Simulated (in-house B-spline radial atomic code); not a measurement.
# Po⁶⁺: excited configurations

Aim: the energies of several excited configurations of Po⁶⁺ above a reference configuration, each from its own self-consistent run.

Program: in-house B-spline radial atomic code version 1. Level of theory: Dirac-Hartree-Fock, average of configuration, Fermi nucleus, basis-set limit. These are calculated values, not measurements, unless marked.

## (1) The system

- element: polonium (Z = 84)
- charge: +6
- electrons: 78
- configuration: [Xe] 4f14 5d10
- Hamiltonian: Dirac-Coulomb
- nucleus: Fermi, rms radius 5.563 fm

Outer shells as boxes (Hund's rule):

[Xe] 4f14 5d10
```
[Xe] core
4f [↑↓][↑↓][↑↓][↑↓][↑↓][↑↓][↑↓]
5d [↑↓][↑↓][↑↓][↑↓][↑↓]
```

Settings of the run:

```ini
Z = 84
electrons = 78.0
configuration = [Xe] 4f14 5d10
hamiltonian = dirac
method = hf
spin_polarised = False
nucleus = fermi
rms_radius = 5.5628
mass_number = 209
atomic_mass = 208.982430361
speed_of_light = 137.035999084
```

From the earlier run of the reference: total energy -22223.154283 hartree. Levels, eight at most:

```
orbital  occupation  energy (eV)  <r> (bohr)
  4d5/2           6      -564.84      0.4174
  4f5/2           6      -273.97      0.4244
  4f7/2           8      -267.81      0.4302
  5s1/2           2      -265.69      0.8187
  5p1/2           2      -215.60      0.8657
  5p3/2           4      -187.54      0.9439
  5d3/2           4      -112.75       1.110
  5d5/2           6      -108.96       1.143
```

## (2) Run with [Kr] 4d10 4f14 5s2 5p5 5d10 9d1

Settings of the run:

```ini
Z = 84
electrons = 78.0
configuration = [Kr] 4d10 4f14 5s2 5p5 5d10 9d1
hamiltonian = dirac
method = hf
spin_polarised = False
nucleus = fermi
rms_radius = 5.5628
mass_number = 209
atomic_mass = 208.982430361
speed_of_light = 137.035999084
```

## (3) Run with [Kr] 4d10 4f14 5s2 5p5 5d10 7d1

Changes to the settings of step 2:

```diff
@@ -2,3 +2,3 @@
 electrons = 78.0
-configuration = [Kr] 4d10 4f14 5s2 5p5 5d10 9d1
+configuration = [Kr] 4d10 4f14 5s2 5p5 5d10 7d1
 hamiltonian = dirac
```

## (4) Run with [Kr] 4d10 4f14 5s2 5p5 5d10 9g1

Changes to the settings of step 3:

```diff
@@ -2,3 +2,3 @@
 electrons = 78.0
-configuration = [Kr] 4d10 4f14 5s2 5p5 5d10 7d1
+configuration = [Kr] 4d10 4f14 5s2 5p5 5d10 9g1
 hamiltonian = dirac
```

## (5) [Kr] 4d9 4f14 5s2 5p6 5d10 9s1

Changes to the settings of step 4:

```diff
@@ -2,3 +2,3 @@
 electrons = 78.0
-configuration = [Kr] 4d10 4f14 5s2 5p5 5d10 9g1
+configuration = [Kr] 4d9 4f14 5s2 5p6 5d10 9s1
 hamiltonian = dirac
```

## (6) Run with [Kr] 4d10 4f14 5s2 5p5 5d10 7g1

Changes to the settings of step 5:

```diff
@@ -2,3 +2,3 @@
 electrons = 78.0
-configuration = [Kr] 4d9 4f14 5s2 5p6 5d10 9s1
+configuration = [Kr] 4d10 4f14 5s2 5p5 5d10 7g1
 hamiltonian = dirac
```

## (7) Run with [Xe] 4f14 5d9 7f1

Changes to the settings of step 6:

```diff
@@ -2,3 +2,3 @@
 electrons = 78.0
-configuration = [Kr] 4d10 4f14 5s2 5p5 5d10 7g1
+configuration = [Xe] 4f14 5d9 7f1
 hamiltonian = dirac
```

**Question.** How far above the reference does each configuration lie (order and size, in eV)?

As calculated:

| net move | configuration | energy above the reference (eV) | with Breit, QED, recoil (eV) | largest <r> (bohr) |
| --- | --- | --- | --- | --- |
| 5d → 7f | [Xe] 4f14 5d9 7f1 | 88.827 | 88.814 | 6.16 |
| 5p → 7d | [Kr] 4d10 4f14 5s2 5p5 5d10 7d1 | 165.64 | 165.32 | 4.58 |
| 5p → 9d | [Kr] 4d10 4f14 5s2 5p5 5d10 9d1 | 180.50 | 180.18 | 9.60 |
| 5p → 7g | [Kr] 4d10 4f14 5s2 5p5 5d10 7g1 | 181.09 | 180.76 | 8.86 |
| 5p → 9g | [Kr] 4d10 4f14 5s2 5p5 5d10 9g1 | 186.55 | 186.22 | 15.6 |
| 4d → 9s | [Kr] 4d9 4f14 5s2 5p6 5d10 9s1 | 546.00 | 545.53 | 7.53 |

Quantum defects of the promoted electron, δ = n − ζ/√(−2ε) with ζ = 7 and ε its orbital energy in hartree:

| promotion | δ |
| --- | --- |
| 5d → 7f | 1.285 |
| 5p → 7d | 2.227 |
| 5p → 9d | 2.195 |
| 5p → 7g | 0.051 |
| 5p → 9g | 0.062 |
| 4d → 9s | 3.092 |

What this shows: The lowest of them is 5d → 7f at 88.827 eV and the highest 4d → 9s at 546.00 eV. 5 of them lie more than 2 % above the ionisation threshold that Koopmans' theorem gives (108.96 eV), where such states can decay by emitting an electron. Of those tabulated, the defect is largest for 9s (3.09) and least for 7g (0.05): low angular momentum penetrates the core, high angular momentum stays outside it. These are averages over configurations, without correlation, not spectroscopic levels.

Time and hardware: 7 timed runs behind this took 1.4 to 1.9 s of wall time each (median 1.6 s), on one thread (processor not recorded).
